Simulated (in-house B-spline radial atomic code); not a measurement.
**Sg⁹⁶⁺: binding energies from hole states**

Aim: binding energies of the shells of Sg⁹⁶⁺, from runs with electrons taken out, set against the orbital energies of the parent.

Program: in-house B-spline radial atomic code version 1. Level of theory: Dirac-Hartree-Fock, average of configuration, Fermi nucleus, basis-set limit. These are calculated values, not measurements, unless marked.

### Step 1. What is computed

| Property | Result |
| --- | --- |
| element | seaborgium (Z = 106) |
| charge | +96 |
| electrons | 10 |
| configuration | [He] 2s2 2p6 |
| Hamiltonian | Dirac-Coulomb |
| nucleus | Fermi, rms radius 5.967 fm |

Outer shells as boxes (Hund's rule):

[He] 2s2 2p6
```
[He] core
2s [↑↓]
2p [↑↓][↑↓][↑↓]
```

Input settings:

```ini
Z = 106
electrons = 10.0
configuration = [He] 2s2 2p6
hamiltonian = dirac
method = hf
spin_polarised = False
nucleus = fermi
rms_radius = 5.966643181944908
mass_number = 269
atomic_mass = 269.128495
speed_of_light = 137.035999084
```

The reference is known from an earlier run: -25595.751119 hartree in all. Up to eight levels, counted from the top:

```
orbital  occupation  energy (eV)  <r> (bohr)
  1s1/2           2    -177380.1     0.01086
  2s1/2           2     -43641.3     0.04414
  2p1/2           2     -42796.5     0.03480
  2p3/2           4     -34574.6     0.04663
```

### Step 2. The 1s hole

Changes to the settings of step 1:

```diff
@@ -1,4 +1,4 @@
 Z = 106
-electrons = 10.0
-configuration = [He] 2s2 2p6
+electrons = 9.0
+configuration = 1s1 2s2 2p6
 hamiltonian = dirac
```

Main fields of the result record, rounded:

```text
status: converged
scf [iteration, energy, orbital gradient]:
  - [1, -19046.3141309, 18.9]
  - [2, -19078.3917217, 0.637]
  - [3, -19078.4026219, 0.312]
  - [4, -19078.4052356, 0.153]
  - [5, -19078.4060597, 0.00318]
  - [6, -19078.4060601, 9.39e-06]
  - [7, -19078.4060601, 1.71e-08]
energy [hartree]: {"total": -19078.4060601, "kinetic": 27744.1147695, "nuclear": -47627.5598713, "coulomb": 934.422617899, "exact_exchange": -129.383576174}
breit [hartree]: {"gaunt": 18.89196, "retardation": -2.05326, "frequency_dependence": -0.7953109}
qed [hartree]: {"self_energy": 37.44797, "uehling": -11.86411, "wichmann_kroll": 0.7230976}
recoil [hartree]: 0.02989041
total_with_corrections [hartree]: -19036.0258184
orbitals [hartree, bohr; first row names the columns]:
  - ["name", "occ", "eps", "<r>"]
  - ["1s1/2", 1.0, -6605.9416, 0.010841]
  - ["2s1/2", 2.0, -1632.0774, 0.043757]
  - ["2p1/2", 2.0, -1609.2629, 0.034313]
  - ["2p3/2", 4.0, -1296.1862, 0.046177]
sum_r [bohr^k]: {"-1": 449.6073, "1": 0.3516909, "2": 0.01828176}
energy_minus_base [hartree]: 6517.34506
energy_minus_base_with_corrections [hartree]: 6473.72534
```

Wall time 0.15 s (1 thread, shared host).

energy_minus_base is the energy less that of the reference run.

### Step 3. The 2s hole

Changes to the settings of step 2:

```diff
@@ -2,3 +2,3 @@
 electrons = 9.0
-configuration = 1s1 2s2 2p6
+configuration = 1s2 2s1 2p6
 hamiltonian = dirac
```

From the record:

```text
status: converged
scf [iteration, energy, orbital gradient]:
  - [1, -23967.8963638, 18.3]
  - [2, -23992.0959324, 0.432]
  - [3, -23992.1053534, 0.211]
  - [4, -23992.1076042, 0.103]
  - [5, -23992.1083104, 0.00223]
  - [6, -23992.1083108, 7.92e-06]
  - [7, -23992.1083108, 1.12e-08]
energy [hartree]: {"total": -23992.1083108, "kinetic": 35009.8634495, "nuclear": -59935.5069989, "coulomb": 1124.24123012, "exact_exchange": -190.705991556}
breit [hartree]: {"gaunt": 45.36846, "retardation": -3.571028, "frequency_dependence": -1.597384}
qed [hartree]: {"self_energy": 56.26917, "uehling": -18.1996, "wichmann_kroll": 1.116593}
recoil [hartree]: 0.0318498
total_with_corrections [hartree]: -23912.6902485
orbitals [hartree, bohr; first row names the columns]:
  - ["name", "occ", "eps", "<r>"]
  - ["1s1/2", 2.0, -6546.7571, 0.010864]
  - ["2s1/2", 1.0, -1624.3136, 0.043978]
  - ["2p1/2", 2.0, -1593.5555, 0.034641]
  - ["2p3/2", 4.0, -1288.4085, 0.046428]
sum_r [bohr^k]: {"-1": 565.8706, "1": 0.3206968, "2": 0.01629637}
energy_minus_base [hartree]: 1603.64281
energy_minus_base_with_corrections [hartree]: 1597.06091
```

Wall time 0.15 s (1 thread, shared host).

### Step 4. The 2p1/2 hole

In configurations, a minus sign after the shell means j = l − 1/2 and a plus sign j = l + 1/2; the count of electrons follows.

Changes to the settings of step 3:

```diff
@@ -2,3 +2,3 @@
 electrons = 9.0
-configuration = 1s2 2s1 2p6
+configuration = 1s2 2s2 2p-1 2p+4
 hamiltonian = dirac
```

From the record:

```text
status: converged
scf [iteration, energy, orbital gradient]:
  - [1, -24001.5094098, 12.5]
  - [2, -24023.262486, 0.212]
  - [3, -24023.2691604, 0.104]
  - [4, -24023.2707623, 0.051]
  - [5, -24023.2712679, 0.00102]
  - [6, -24023.2712682, 2.5e-06]
  - [7, -24023.2712682, 1.4e-08]
energy [hartree]: {"total": -24023.2712682, "kinetic": 35046.6605219, "nuclear": -59968.8139425, "coulomb": 1090.99144124, "exact_exchange": -192.109288763}
breit [hartree]: {"gaunt": 42.59637, "retardation": -3.40387, "frequency_dependence": -1.617655}
qed [hartree]: {"self_energy": 59.80846, "uehling": -19.33266, "wichmann_kroll": 1.174543}
recoil [hartree]: 0.03648411
total_with_corrections [hartree]: -23944.0095974
orbitals [hartree, bohr; first row names the columns]:
  - ["name", "occ", "eps", "<r>"]
  - ["1s1/2", 2.0, -6554.8912, 0.010854]
  - ["2s1/2", 2.0, -1624.6057, 0.043955]
  - ["2p1/2", 1.0, -1598.9604, 0.034575]
  - ["2p3/2", 4.0, -1291.6088, 0.04635]
sum_r [bohr^k]: {"-1": 566.218, "1": 0.3295928, "2": 0.01705803}
energy_minus_base [hartree]: 1572.47985
energy_minus_base_with_corrections [hartree]: 1565.74156
```

It took 0.18 s on 1 thread, shared host.

Radial density 4πr²n(r) and radial functions P(r) = rR(r):

```
r (bohr)    4πr²n    2s1/2   2p3/2
0.000688    31.64   1.4578  0.0184
0.000917    43.93   1.7016  0.0309
 0.00122    59.69   1.9599  0.0515
 0.00163    79.46   2.2247  0.0859
 0.00217    102.2   2.4654  0.1416
 0.00290    126.6   2.6497  0.2327
 0.00386    148.4   2.7163  0.3751
 0.00515    162.8   2.5909  0.5971
 0.00686    164.2   2.1839  0.9273
 0.00915    150.7   1.4036  1.4014
  0.0122    129.0   0.2106  2.0358
  0.0163    114.6  -1.3401  2.8141
  0.0217    121.6  -2.9700  3.6178
  0.0289    142.9  -4.2654  4.2501
  0.0385    146.8  -4.7331  4.4279
  0.0514    109.3  -4.1172  3.9263
  0.0685    51.93  -2.7205  2.8141
  0.0913    13.70  -1.2785  1.5184
   0.122    1.644  -0.3826  0.5551
   0.162  0.07710  -0.0667  0.1262
```

Clear maxima of the radial density (full grid of the record): 0.0059, 0.033 bohr.

X-ray form factor of the spherical density:

```
sinθ/λ (1/Å)  f (electrons)
           0          9.000
         0.1          8.999
         0.2          8.995
         0.3          8.989
         0.4          8.980
         0.6          8.955
         0.8          8.920
           1          8.876
         1.4          8.758
         1.8          8.606
         2.5          8.262
           4          7.279
           6          5.752
```

### Step 5. The 2p3/2 hole

Changes to the settings of step 4:

```diff
@@ -2,3 +2,3 @@
 electrons = 9.0
-configuration = 1s2 2s2 2p-1 2p+4
+configuration = 1s2 2s2 2p-2 2p+3
 hamiltonian = dirac
```

From the record:

```text
status: converged
scf [iteration, energy, orbital gradient]:
  - [1, -24301.8826218, 14.5]
  - [2, -24325.2613322, 0.214]
  - [3, -24325.2689737, 0.105]
  - [4, -24325.2708067, 0.0513]
  - [5, -24325.271385, 0.0015]
  - [6, -24325.2713852, 8.29e-06]
  - [7, -24325.2713852, 1.86e-08]
energy [hartree]: {"total": -24325.2713852, "kinetic": 36342.8233419, "nuclear": -61606.563317, "coulomb": 1137.53562557, "exact_exchange": -199.067035663}
breit [hartree]: {"gaunt": 45.67263, "retardation": -3.366552, "frequency_dependence": -1.115582}
qed [hartree]: {"self_energy": 60.17173, "uehling": -19.67007, "wichmann_kroll": 1.199277}
recoil [hartree]: 0.03424732
total_with_corrections [hartree]: -24242.3457075
orbitals [hartree, bohr; first row names the columns]:
  - ["name", "occ", "eps", "<r>"]
  - ["1s1/2", 2.0, -6544.0749, 0.010861]
  - ["2s1/2", 2.0, -1621.5919, 0.044011]
  - ["2p1/2", 2.0, -1593.7298, 0.034664]
  - ["2p3/2", 3.0, -1289.3365, 0.046427]
sum_r [bohr^k]: {"-1": 581.6747, "1": 0.3183544, "2": 0.01604816}
energy_minus_base [hartree]: 1270.47973
energy_minus_base_with_corrections [hartree]: 1267.40545
```

Wall time 0.15 s (1 thread, shared host).

### Step 6. Binding energies

| hole | ΔSCF (eV) | with Breit, QED, recoil (eV) | −ε of the parent (eV) | −ε less ΔSCF (eV) |
| --- | --- | --- | --- | --- |
| 1s | 177346.0 | 176159.0 | 177380.1 | 34.11 |
| 2s | 43637.3 | 43458.2 | 43641.3 | 3.92 |
| 2p1/2 | 42789.4 | 42606.0 | 42796.5 | 7.12 |
| 2p3/2 | 34571.5 | 34487.9 | 34574.6 | 3.13 |

What this shows: Koopmans' values overshoot, as they freeze the orbitals; relaxation lowers the cost by 34.1 eV for 1s and 3.13 eV for 2p3/2. The difference of the 1s and 2p3/2 holes gives a Kα1 line at 141671.2 eV for this charge state (with Breit, QED and recoil). The spin-orbit splitting of the 2p hole is 8118.14 eV with those corrections. Values are for the free ion, measured from the vacuum level.
